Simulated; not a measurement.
# Ionising nickel step by step, Ni¹⁴⁺ to Ni²⁷⁺

Wanted: the ionisation ladder of nickel and its errors against NIST. Each value is a difference of total energies (Δ-SCF).

Program: a radial shooting solver on a logarithmic mesh, Libxc functionals. Level of theory: Dirac Kohn-Sham, BLYP, spin-unpolarised, spherical densities, finite nucleus; open shells fill j = l - 1/2 first. These are calculated values, not measurements, unless marked.

## Step 1: Starting point

* element: nickel (Z = 28)
* charges: 14 to 27
* first configuration: [Ne] 3s2 3p2
* last configuration: 1s1

## Step 2: Ni¹⁴⁺, [Ne] 3s2 3p2

Settings of this run:

```text
Z 28
configuration [Ne] 3s2 3p2 4s0 3d0
relativity Dirac
functional b88,lyp
spin unpolarised
j_filling energy
nucleus finite rms 3.7757 fm
c 137.035999084
```

## Step 3: Ni¹⁵⁺, [Ne] 3s2 3p1

Input: that of step 2 with these lines changed.

```diff
@@ -1,3 +1,3 @@
 Z 28
-configuration [Ne] 3s2 3p2 4s0 3d0
+configuration [Ne] 3s2 3p1
 relativity Dirac
```

## Step 4: Ni¹⁶⁺, [Ne] 3s2

Input: that of step 3 with these lines changed.

```diff
@@ -1,3 +1,3 @@
 Z 28
-configuration [Ne] 3s2 3p1
+configuration [Ne] 3s2
 relativity Dirac
```

## Step 5: Ni¹⁷⁺, [Ne] 3s1

Input: that of step 4 with these lines changed.

```diff
@@ -1,3 +1,3 @@
 Z 28
-configuration [Ne] 3s2
+configuration [Ne] 3s1
 relativity Dirac
```

## Step 6: Ni¹⁸⁺, [Ne]

Input: that of step 5 with these lines changed.

```diff
@@ -1,3 +1,3 @@
 Z 28
-configuration [Ne] 3s1
+configuration [Ne]
 relativity Dirac
```

## Step 7: Ni¹⁹⁺, [He] 2s2 2p5

Input: that of step 6 with these lines changed.

```diff
@@ -1,3 +1,3 @@
 Z 28
-configuration [Ne]
+configuration [He] 2s2 2p5 3s0 3p0
 relativity Dirac
```

## Step 8: Ni²⁰⁺, [He] 2s2 2p4

Input: that of step 7 with these lines changed.

```diff
@@ -1,3 +1,3 @@
 Z 28
-configuration [He] 2s2 2p5 3s0 3p0
+configuration [He] 2s2 2p4
 relativity Dirac
```

## Step 9: Ni²¹⁺, [He] 2s2 2p3

Input: that of step 8 with these lines changed.

```diff
@@ -1,3 +1,3 @@
 Z 28
-configuration [He] 2s2 2p4
+configuration [He] 2s2 2p3
 relativity Dirac
```

## Step 10: Ni²²⁺, [He] 2s2 2p2

Input: that of step 9 with these lines changed.

```diff
@@ -1,3 +1,3 @@
 Z 28
-configuration [He] 2s2 2p3
+configuration [He] 2s2 2p2 3s0 3p0
 relativity Dirac
```

## Step 11: Ni²³⁺, [He] 2s2 2p1

Input: that of step 10 with these lines changed.

```diff
@@ -1,3 +1,3 @@
 Z 28
-configuration [He] 2s2 2p2 3s0 3p0
+configuration [He] 2s2 2p1
 relativity Dirac
```

## Step 12: Ni²⁴⁺, [He] 2s2

Input: that of step 11 with these lines changed.

```diff
@@ -1,3 +1,3 @@
 Z 28
-configuration [He] 2s2 2p1
+configuration [He] 2s2
 relativity Dirac
```

## Step 13: Ni²⁵⁺, [He] 2s1

Input: that of step 12 with these lines changed.

```diff
@@ -1,3 +1,3 @@
 Z 28
-configuration [He] 2s2
+configuration [He] 2s1
 relativity Dirac
```

## Step 14: Ni²⁶⁺, [He]

Input: that of step 13 with these lines changed.

```diff
@@ -1,3 +1,3 @@
 Z 28
-configuration [He] 2s1
+configuration [He] 2s0 2p0
 relativity Dirac
```

## Step 15: Ni²⁷⁺, 1s1

Input: that of step 14 with these lines changed.

```diff
@@ -1,3 +1,3 @@
 Z 28
-configuration [He] 2s0 2p0
+configuration 1s1
 relativity Dirac
```

Q: Predict the outcome of this session. Wanted: for each run, species; configuration; Δ-SCF; −ε(HOMO); NIST; error.

**Answer**, as computed:

| species | configuration | Δ-SCF (eV) | −ε(HOMO) (eV) | NIST (eV) | error (%) |
| --- | --- | --- | --- | --- | --- |
| Ni¹⁴⁺ | [Ne] 3s2 3p2 | 461.64 | 443.59 | 463 (semi-emp.) | -0.3 |
| Ni¹⁵⁺ | [Ne] 3s2 3p1 | 498.08 | 479.78 | 495 (semi-emp.) | +0.5 |
| Ni¹⁶⁺ | [Ne] 3s2 | 572.28 | 554.40 | 571.1 (semi-emp.) | +0.2 |
| Ni¹⁷⁺ | [Ne] 3s1 | 607.93 | 590.09 | 607.02 (semi-emp.) | +0.1 |
| Ni¹⁸⁺ | [Ne] | 1542.8 | 1489.4 | 1540.1 (exp.) | +0.2 |
| Ni¹⁹⁺ | [He] 2s2 2p5 | 1651.3 | 1596.6 | 1646 (semi-emp.) | +0.3 |
| Ni²⁰⁺ | [He] 2s2 2p4 | 1762.2 | 1706.3 | 1758 (semi-emp.) | +0.2 |
| Ni²¹⁺ | [He] 2s2 2p3 | 1875.3 | 1818.4 | 1880 (semi-emp.) | -0.3 |
| Ni²²⁺ | [He] 2s2 2p2 | 2012.3 | 1953.7 | 2008 (semi-emp.) | +0.2 |
| Ni²³⁺ | [He] 2s2 2p1 | 2130.4 | 2071.2 | 2131 (semi-emp.) | -0.0 |
| Ni²⁴⁺ | [He] 2s2 | 2300.7 | 2251.4 | 2296 (semi-emp.) | +0.2 |
| Ni²⁵⁺ | [He] 2s1 | 2395.6 | 2349.5 | 2399.3 (theory) | -0.2 |
| Ni²⁶⁺ | [He] | 10339.1 | 10126.1 | 10288.9 (theory) | +0.5 |
| Ni²⁷⁺ | 1s1 | 10739.5 | 10549.4 | 10775.4 (theory) | -0.3 |

In words: Reference values: NIST Atomic Spectra Database (exp. measured, semi-emp. semi-empirical, theory a theoretical value adopted there). Per unit of the charge left behind, the cost jumps most at Ni²⁶⁺ ([He]): from 2395.6 to 10339.1 eV. There the highest level belongs to another shell. Against the measured or semi-empirical entries the Δ-SCF values err by +0.1 % on average (signed), at worst +0.5 % (Ni¹⁵⁺). Minus the highest eigenvalue gives 96 to 98 % of the Δ-SCF value along the ladder. Spin polarisation and multiplet splitting are left out, so open shells lie too high by an amount that depends on their filling.

**Sources of the measured values.**

NIST Atomic Spectra Database reports: ionisation energy of Ni¹⁸⁺ 1540.1 ± 0.5 eV.

Run times: 14 timed runs behind this needed 0.02 to 0.07 s of wall time each (median 0.05 s), on one thread (processor not recorded).
